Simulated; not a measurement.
# SiH₃Br (singlet): one geometry, many settings at distance Br1–H2 along a hydrogen transfer = 1.529 Å

What do other methods and options give for SiH₃Br (singlet) at this geometry, and how long do they take?

Program: an electronic-structure code, Gaussian basis. Level of theory: the settings change from run to run. These are calculated values, not measurements.

6 further runs of the same task are left out: 6 that didn't finish.

## Step 1: What is computed

The geometry derives from fragments relaxed apart (PBE0/def2-TZVP) and kept rigid, so it is no stationary point. A hydrogen atom is moved between rigid fragments. No spin-orbit coupling is included. The filled d shell of Br may be among the frozen orbitals whatever the setting's name suggests; the logs give the count.

5 atoms, charge 0, spin multiplicity 1.

Atoms are counted from 1 here; the program's logs count them from 0.

Bond lengths: Br1–H2 1.529 Å, Si3–H4 1.526 Å, Si3–H5 1.526 Å. Angles: H4–Si3–H5 91.2°.

As a file:

```tsv
atom	x (Å)	y (Å)	z (Å)
Br1	-1.0071	0.0159	0.0000
H2	0.5219	0.0159	0.0000
Si3	2.6149	0.0159	0.0000
H4	3.2271	-0.8584	1.0900
H5	3.2271	-0.8584	-1.0900
```

## Step 2: BCCD on RHF/STO-3G

in.yaml reads:

```yaml
crystal:
  periodic: [false, false, false]
  atoms:
    - {symbol: Br, position_ang: [-1.007108, 0.015876, 0.000000]}
    - {symbol: H, position_ang: [0.521892, 0.015876, 0.000000]}
    - {symbol: Si, position_ang: [2.614892, 0.015876, 0.000000]}
    - {symbol: H, position_ang: [3.227072, -0.858408, 1.090012]}
    - {symbol: H, position_ang: [3.227072, -0.858408, -1.090012]}
basis:
  gaussian: {orbitals: STO-3G, point_charges: [{charge: 1.00, position_ang: [8.125, -0.490, -0.275]}]}
magnetization: {spin_polarized: false}
hamiltonian: {pseudopotentials: {relativity: scalar}}
correlation: {method: bccd, electrons: valence}
```

Launch:

```bash
> dft run in.yaml --threads 1 --pin off --events-out ev --progress --plain --max-ram 2393MiB
```

Standard output:

```text
Functional definition: HF
  name "HF"
  cite "Fock, Z. Phys. 61, 126 (1930) doi:10.1007/BF01340294"
  parent pbe
  exchange = exact_x
  correlation = 0
304 factors; integrals over basis functions are off by at most 2.0e-5 eV
mean field evaluation 1: about -77735.0969 eV, gradient 1.4e1 eV
mean field evaluation 2: about -77735.1121 eV, gradient 1.4e1 eV
mean field evaluation 4: about -77736.3547 eV, gradient 6.1e-1 eV
mean field evaluation 8: about -77736.3612 eV, gradient 1.4e-2 eV
mean field evaluation 16: about -77736.3420 eV, gradient 2.6e-1 eV
mean field -77736.36115901 eV, -2856.7585809957 hartree, gradient 2.4e-6 eV, S^2 0.000000; 0 other end points of the search recorded, 0 dependent functions left out; unrestricted orbitals would lower it
14 core orbitals not correlated: weight in the atoms' cores, before any rotation towards them, 1.000 or more for the frozen orbitals, at most 0.000 for the correlated occupied ones
reference -77736.36115901 eV, -2856.7585809957 hartree; 12, 12 occupied and 4, 4 virtual orbitals, 304 factors
second order -1.40556045 eV of doubles, -0.00000000 eV of singles
cycle   1  -1.85704080 eV  change   -4.5e-1 eV  update   6.7e-2
cycle   2  -2.14359274 eV  change   -2.9e-1 eV  update   3.1e-2
cycle   3  -2.15494336 eV  change   -1.1e-2 eV  update   8.3e-3
cycle   4  -2.15659464 eV  change   -1.7e-3 eV  update   4.0e-3
cycle   5  -2.15729970 eV  change   -7.1e-4 eV  update   1.6e-3
cycle   6  -2.15722545 eV  change    7.4e-5 eV  update   6.1e-4
cycle   7  -2.15721162 eV  change    1.4e-5 eV  update   1.8e-4
cycle   8  -2.15732145 eV  change   -1.1e-4 eV  update   6.5e-5
cycle   9  -2.15732265 eV  change   -1.2e-6 eV  update   2.7e-5
Total energy: -77738.51848167 eV, -2856.8378611410 hartree
Relativity: scalar
```

Wall time 0.27 s (1 thread of AMD EPYC 7R43, shared host).

From the report: correlation -2.1573 eV; largest double amplitude 0.13.

## Step 3: CASSCF(4,3)/STO-3G

in.yaml: that of step 2 with these lines changed.

```diff
@@ -9,5 +9,5 @@
 basis:
-  gaussian: {orbitals: STO-3G, point_charges: [{charge: 1.00, position_ang: [8.125, -0.490, -0.275]}]}
-magnetization: {spin_polarized: false}
+  gaussian: {orbitals: STO-3G}
 hamiltonian: {pseudopotentials: {relativity: scalar}}
-correlation: {method: bccd, electrons: valence}
+correlation: {active_space: {window: {electrons: 4, orbitals: 3}}}
+accuracy: high
```

Launched as before.

Standard output:

```text
Functional definition: HF
  name "HF"
  cite "Fock, Z. Phys. 61, 126 (1930) doi:10.1007/BF01340294"
  parent pbe
  exchange = exact_x
  correlation = 0
405 factors; integrals over basis functions are off by at most 9.3e-9 eV
mean field evaluation 1: about -77735.2379 eV, gradient 1.4e1 eV
mean field evaluation 2: about -77735.2673 eV, gradient 1.4e1 eV
mean field evaluation 4: about -77736.4969 eV, gradient 6.2e-1 eV
mean field evaluation 8: about -77736.5030 eV, gradient 2.7e-2 eV
mean field -77736.50299946 eV, -2856.7637935359 hartree, gradient 9.0e-9 eV, S^2 0.000000; 0 other end points of the search recorded, 0 dependent functions left out
reference -77736.50299946 eV, -2856.7637935359 hartree; 26, 26 occupied and 4, 4 virtual orbitals, 405 factors
state -77737.07634271 eV, -2856.7848635117 hartree
Total energy: -77737.07634271 eV, -2856.7848635117 hartree
Relativity: scalar
```

Run time: 0.93 s. Hardware: 1 thread of AMD EPYC 7R43, shared host.

From the report: 9 determinants; active occupations 2.00, 1.96, 0.04.

## Step 4: CCSD on UHF/STO-3G

in.yaml: that of step 3 with these lines changed.

```diff
@@ -10,4 +10,6 @@
   gaussian: {orbitals: STO-3G}
-hamiltonian: {pseudopotentials: {relativity: scalar}}
-correlation: {active_space: {window: {electrons: 4, orbitals: 3}}}
+magnetization: {spin_polarized: true, initial_magnetization: 0}
+correlation: {method: ccsd, electrons: valence, diis_vectors: 4}
 accuracy: high
+scf: {lower_state_search: off}
+output: {forces: true}
```

The command is unchanged.

Standard output (excerpt; [...] marks lines left out):

```text
Functional definition: HF
  name "HF"
  cite "Fock, Z. Phys. 61, 126 (1930) doi:10.1007/BF01340294"
  parent pbe
[...]
405 factors; integrals over basis functions are off by at most 2.4e-8 eV
[...]
mean field -77059.55992520 eV, -2831.8865944053 hartree, gradient 9.4e-9 eV, S^2 0.168572; 1 other end points of the search recorded, 0 dependent functions left out
14 core orbitals not correlated: weight in the atoms' cores, before any rotation towards them, 1.000 or more for the frozen orbitals, at most 0.000 for the correlated occupied ones
reference -77059.55992520 eV, -2831.8865944053 hartree; 12, 12 occupied and 4, 4 virtual orbitals, 405 factors
second order -1.31082171 eV of doubles, -0.00000000 eV of singles
cycle   1  -1.73277737 eV  change   -4.2e-1 eV  update   6.5e-2
[...]
cycle  35  -2.11090474 eV  change   -1.5e-9 eV  update  6.7e-10
[...]
Total energy: -77061.67082994 eV, -2831.9641687237 hartree
Atom 0 at    -1.007108     0.015876     0.000000 Å, force     1.121269    -0.098187     0.000000 eV/Å
Atom 1 at     0.521892     0.015876     0.000000 Å, force    -1.230831     0.222304    -0.000000 eV/Å
Atom 2 at     2.614892     0.015876     0.000000 Å, force     0.738644    -1.201657    -0.000000 eV/Å
Atom 3 at     3.227072    -0.858408     1.090012 Å, force    -0.314541     0.538769    -0.534750 eV/Å
Atom 4 at     3.227072    -0.858408    -1.090012 Å, force    -0.314541     0.538769     0.534750 eV/Å
Dipole moment:     0.428477     0.051119     0.000000 e Å
Checks for a lower state left out: starts, cluster_reference, orbital_swaps, neighbouring_geometries, increment
```

Run time: 1.5 s. Hardware: 1 thread of AMD EPYC 7R43, shared host.

From the report: ⟨S²⟩ of the determinant 0.169 (pure singlet: 0.00); correlation -2.1109 eV; T1 0.037; largest double amplitude 0.14.

## Step 5: MP2 on UHF/def2-mTZVP

in.yaml: that of step 4 with these lines changed.

```diff
@@ -9,7 +9,6 @@
 basis:
-  gaussian: {orbitals: STO-3G}
+  gaussian: {orbitals: def2-mTZVP}
 magnetization: {spin_polarized: true, initial_magnetization: 0}
-correlation: {method: ccsd, electrons: valence, diis_vectors: 4}
+correlation: {method: mp2, electrons: outside_noble_gas}
 accuracy: high
-scf: {lower_state_search: off}
 output: {forces: true}
```

Launched as before.

Standard output (excerpt; [...] marks lines left out):

```text
Functional definition: HF
  name "HF"
  cite "Fock, Z. Phys. 61, 126 (1930) doi:10.1007/BF01340294"
  parent pbe
[...]
1112 factors; integrals over basis functions are off by at most 7.8e-9 eV
[...]
mean field -77906.12751118 eV, -2862.9973793662 hartree, gradient 3.9e-8 eV, S^2 0.414822; 1 other end points of the search recorded, 0 dependent functions left out
19 core orbitals not correlated: weight in the atoms' cores, before any rotation towards them, 1.000 or more for the frozen orbitals, at most 0.000 for the correlated occupied ones
reference -77906.12751118 eV, -2862.9973793662 hartree; 7, 7 occupied and 41, 41 virtual orbitals, 1112 factors
second order -5.46983358 eV of doubles, -0.00000000 eV of singles
[...]
Total energy: -77911.59734476 eV, -2863.1983920426 hartree
Atom 0 at    -1.007108     0.015876     0.000000 Å, force     0.906752    -0.177604    -0.000000 eV/Å
Atom 1 at     0.521892     0.015876     0.000000 Å, force    -1.304943     0.406030     0.000000 eV/Å
Atom 2 at     2.614892     0.015876     0.000000 Å, force     0.643988    -0.916843     0.000000 eV/Å
Atom 3 at     3.227072    -0.858408     1.090012 Å, force    -0.122898     0.344209    -0.042385 eV/Å
Atom 4 at     3.227072    -0.858408    -1.090012 Å, force    -0.122898     0.344209     0.042385 eV/Å
Dipole moment:     0.539217     0.022052     0.000000 e Å
```

Run time: 5.5 s. Hardware: 1 thread of AMD EPYC 7R43, shared host.

From the report: ⟨S²⟩ of the determinant 0.415 (pure singlet: 0.00).

## Step 6: CCSD on RHF/def2-mTZVP

in.yaml: that of step 5 with these lines changed.

```diff
@@ -10,5 +10,3 @@
   gaussian: {orbitals: def2-mTZVP}
-magnetization: {spin_polarized: true, initial_magnetization: 0}
-correlation: {method: mp2, electrons: outside_noble_gas}
-accuracy: high
-output: {forces: true}
+magnetization: {spin_polarized: false}
+correlation: {method: ccsd, electrons: valence}
```

The command is unchanged.

Standard output (excerpt; [...] marks lines left out):

```text
Functional definition: HF
  name "HF"
  cite "Fock, Z. Phys. 61, 126 (1930) doi:10.1007/BF01340294"
  parent pbe
[...]
611 factors; integrals over basis functions are off by at most 6.3e-4 eV
[...]
mean field -77906.02536958 eV, -2862.9936257316 hartree, gradient 2.9e-6 eV, S^2 0.000000; 0 other end points of the search recorded, 0 dependent functions left out; unrestricted orbitals would lower it
14 core orbitals not correlated: weight in the atoms' cores, before any rotation towards them, 1.000 or more for the frozen orbitals, at most 0.000 for the correlated occupied ones
reference -77906.02536958 eV, -2862.9936257316 hartree; 12, 12 occupied and 41, 41 virtual orbitals, 611 factors
second order -8.27722804 eV of doubles, -0.00000000 eV of singles
cycle   1  -8.71818395 eV  change   -4.4e-1 eV  update   7.5e-2
[...]
cycle  11  -9.09734685 eV  change   -2.2e-5 eV  update   1.9e-5
Total energy: -77915.12271644 eV, -2863.3279470620 hartree
```

Run time: 1.2 s. Hardware: 1 thread of AMD EPYC 7R43, shared host.

From the report: correlation -9.0973 eV; T1 0.009; largest double amplitude 0.11.

## Step 7: CISD/def2-TZVP

in.yaml: that of step 6 with these lines changed.

```diff
@@ -9,4 +9,5 @@
 basis:
-  gaussian: {orbitals: def2-mTZVP}
-magnetization: {spin_polarized: false}
-correlation: {method: ccsd, electrons: valence}
+  gaussian: {orbitals: def2-TZVP}
+hamiltonian: {pseudopotentials: {relativity: none}}
+correlation: {active_space: {ras: {orbitals: [7, 0, 77], electrons: 14, max_holes: 2, max_particles: 2}, fixed_orbitals: true}}
+scf: {lower_state_search: full}
```

The command is unchanged.

Standard output:

```text
Functional definition: HF
  name "HF"
  cite "Fock, Z. Phys. 61, 126 (1930) doi:10.1007/BF01340294"
  parent pbe
  exchange = exact_x
  correlation = 0
696 factors; integrals over basis functions are off by at most 2.0e-3 eV
mean field evaluation 1: about -77905.5252 eV, gradient 1.3e1 eV
mean field evaluation 2: about -77905.5641 eV, gradient 1.3e1 eV
mean field evaluation 4: about -77906.4786 eV, gradient 2.0e0 eV
mean field evaluation 8: about -77906.5034 eV, gradient 2.7e-1 eV
mean field evaluation 16: about -77906.5054 eV, gradient 3.5e-6 eV
mean field -77906.50537133 eV, -2863.0112654702 hartree, gradient 3.5e-6 eV, S^2 0.000000; 0 other end points of the search recorded, 0 dependent functions left out
reference -77906.50537133 eV, -2863.0112654702 hartree; 26, 26 occupied and 77, 77 virtual orbitals, 696 factors
state -77914.48347612 eV, -2863.3044554136 hartree
Total energy: -77914.48347612 eV, -2863.3044554136 hartree
```

Wall time 8 s (1 thread of AMD EPYC 7R43, shared host); peak memory 0.42 GiB.

From the report: 209,476 determinants.

## Step 8: BCCD(T) on UHF/def2-mTZVP

in.yaml reads:

```yaml
crystal:
  periodic: [false, false, false]
  atoms:
    - {symbol: Br, position_ang: [-1.007108, 0.015876, 0.000000]}
    - {symbol: H, position_ang: [0.521892, 0.015876, 0.000000]}
    - {symbol: Si, position_ang: [2.614892, 0.015876, 0.000000]}
    - {symbol: H, position_ang: [3.227072, -0.858408, 1.090012]}
    - {symbol: H, position_ang: [3.227072, -0.858408, -1.090012]}
basis:
  gaussian: {orbitals: def2-mTZVP}
magnetization: {spin_polarized: true, initial_magnetization: 0}
correlation: {method: bccd_t, electrons: outside_noble_gas, diis_vectors: 4}
accuracy: high
```

Same command.

Standard output (excerpt; [...] marks lines left out):

```text
Functional definition: HF
  name "HF"
  cite "Fock, Z. Phys. 61, 126 (1930) doi:10.1007/BF01340294"
  parent pbe
[...]
1112 factors; integrals over basis functions are off by at most 7.8e-9 eV
[...]
mean field -77906.12751118 eV, -2862.9973793662 hartree, gradient 3.9e-8 eV, S^2 0.414822; 5 other end points of the search recorded, 0 dependent functions left out
determinant -77906.12751118 eV, -2862.9973793662 hartree, with singles and doubles -77912.71376058 eV, -2863.2394195672 hartree
determinant -77904.51831540 eV, -2862.9382425119 hartree, with singles and doubles -77911.21161838 eV, -2863.1842168597 hartree
determinant -77902.67409502 eV, -2862.8704686630 hartree, with singles and doubles -77908.88703844 eV, -2863.0987901224 hartree
determinant -77902.65818160 eV, -2862.8698838555 hartree, with singles and doubles -77908.85024103 eV, -2863.0974378423 hartree
19 core orbitals not correlated: weight in the atoms' cores, before any rotation towards them, 1.000 or more for the frozen orbitals, at most 0.000 for the correlated occupied ones
reference -77906.12751118 eV, -2862.9973793662 hartree; 7, 7 occupied and 41, 41 virtual orbitals, 1112 factors
second order -5.46983358 eV of doubles, -0.00000000 eV of singles
cycle   1  -6.63413440 eV  change   -3.6e-1 eV  update   3.6e-2
[...]
cycle  39  -6.63651018 eV  change  -7.7e-11 eV  update  4.9e-10
perturbative correction -0.17877374 eV, -0.0065698136 hartree
Total energy: -77912.94279510 eV, -2863.2478364305 hartree
```

It took 16 s on 1 thread of AMD EPYC 7R43, shared host; peak memory 0.34 GiB.

From the report: ⟨S²⟩ of the determinant 0.415 (pure singlet: 0.00); correlation -6.8153 eV; largest double amplitude 0.11.

## Step 9: BCCD(T) on UHF/cc-pVDZ

in.yaml: that of step 8 with these lines changed.

```diff
@@ -9,5 +9,5 @@
 basis:
-  gaussian: {orbitals: def2-mTZVP}
+  gaussian: {orbitals: cc-pVDZ}
 magnetization: {spin_polarized: true, initial_magnetization: 0}
-correlation: {method: bccd_t, electrons: outside_noble_gas, diis_vectors: 4}
-accuracy: high
+correlation: {method: bccd_t, electrons: outside_noble_gas, diis_vectors: 1}
+output: {forces: true}
```

Launched as before.

Standard output (excerpt; [...] marks lines left out):

```text
Functional definition: HF
  name "HF"
  cite "Fock, Z. Phys. 61, 126 (1930) doi:10.1007/BF01340294"
  parent pbe
[...]
630 factors; integrals over basis functions are off by at most 1.5e-3 eV
[...]
mean field -77905.59567887 eV, -2862.9778348893 hartree, gradient 6.0e-6 eV, S^2 0.447045; 2 other end points of the search recorded, 0 dependent functions left out
19 core orbitals not correlated: weight in the atoms' cores, before any rotation towards them, 1.000 or more for the frozen orbitals, at most 0.000 for the correlated occupied ones
reference -77905.59567887 eV, -2862.9778348893 hartree; 7, 7 occupied and 34, 34 virtual orbitals, 630 factors
second order -5.77741883 eV of doubles, -0.00000000 eV of singles
cycle   1  -6.57373878 eV  change   -8.0e-1 eV  update   7.4e-2
[...]
cycle   7  -7.06378703 eV  change    1.1e-7 eV  update   8.1e-7
perturbative correction -0.16297511 eV, -0.0059892247 hartree
[...]
Total energy: -77912.82244101 eV, -2863.2434134993 hartree
Atom 0 at    -1.007108     0.015876     0.000000 Å, force     1.061428    -0.159359    -0.000000 eV/Å
Atom 1 at     0.521892     0.015876     0.000000 Å, force    -1.366165     0.318510     0.000000 eV/Å
Atom 2 at     2.614892     0.015876     0.000000 Å, force     0.356826    -0.379641     0.000000 eV/Å
Atom 3 at     3.227072    -0.858408     1.090012 Å, force    -0.026044     0.110245     0.132935 eV/Å
Atom 4 at     3.227072    -0.858408    -1.090012 Å, force    -0.026044     0.110245    -0.132935 eV/Å
Dipole moment:     0.425905     0.026718     0.000000 e Å
```

Run time: 21 s. Hardware: 1 thread of AMD EPYC 7R43, shared host; peak memory 0.29 GiB.

From the report: ⟨S²⟩ of the determinant 0.447 (pure singlet: 0.00); correlation -7.2268 eV; largest double amplitude 0.11.

## Step 10: All runs side by side

Where basis and cores are those of an earlier RCCSDT(Q)/cc-pVDZ run (-77912.8620 eV), and the state is the same kind, the miss against it is given.

```tsv
level	correlated	functions	energy (eV)	from RCCSDT(Q) (meV)	time
BCCD on RHF/STO-3G (beside a point charge, relativity set)	valence	30	-77738.5185		0.27 s
CASSCF(4,3)/STO-3G (relativity set)		30	-77737.0763		0.93 s
CCSD on UHF/STO-3G	valence	30	-77061.6708		1.5 s
MP2 on UHF/def2-mTZVP	outside noble gas	67	-77911.5973		5.5 s
CCSD on RHF/def2-mTZVP	valence	67	-77915.1227		1.2 s
CISD/def2-TZVP	outside noble gas	103	-77914.4835		8 s
BCCD(T) on UHF/def2-mTZVP	outside noble gas	67	-77912.9428		16 s
BCCD(T) on UHF/cc-pVDZ	outside noble gas	60	-77912.8224	39.5	21 s
```

## Step 11: Outcome

| quantity | value |
| --- | --- |
| runs | 8 |
| quickest | BCCD on RHF/STO-3G (beside a point charge, relativity set), 0.27 s |
| slowest | BCCD(T) on UHF/cc-pVDZ, 21 s |

In words: Total energies in different bases, with other cores or another treatment of relativity can't be set against each other. BCCD(T) on UHF/cc-pVDZ took 76 times as long as BCCD on RHF/STO-3G (beside a point charge, relativity set); the jobs differ in more than the method.
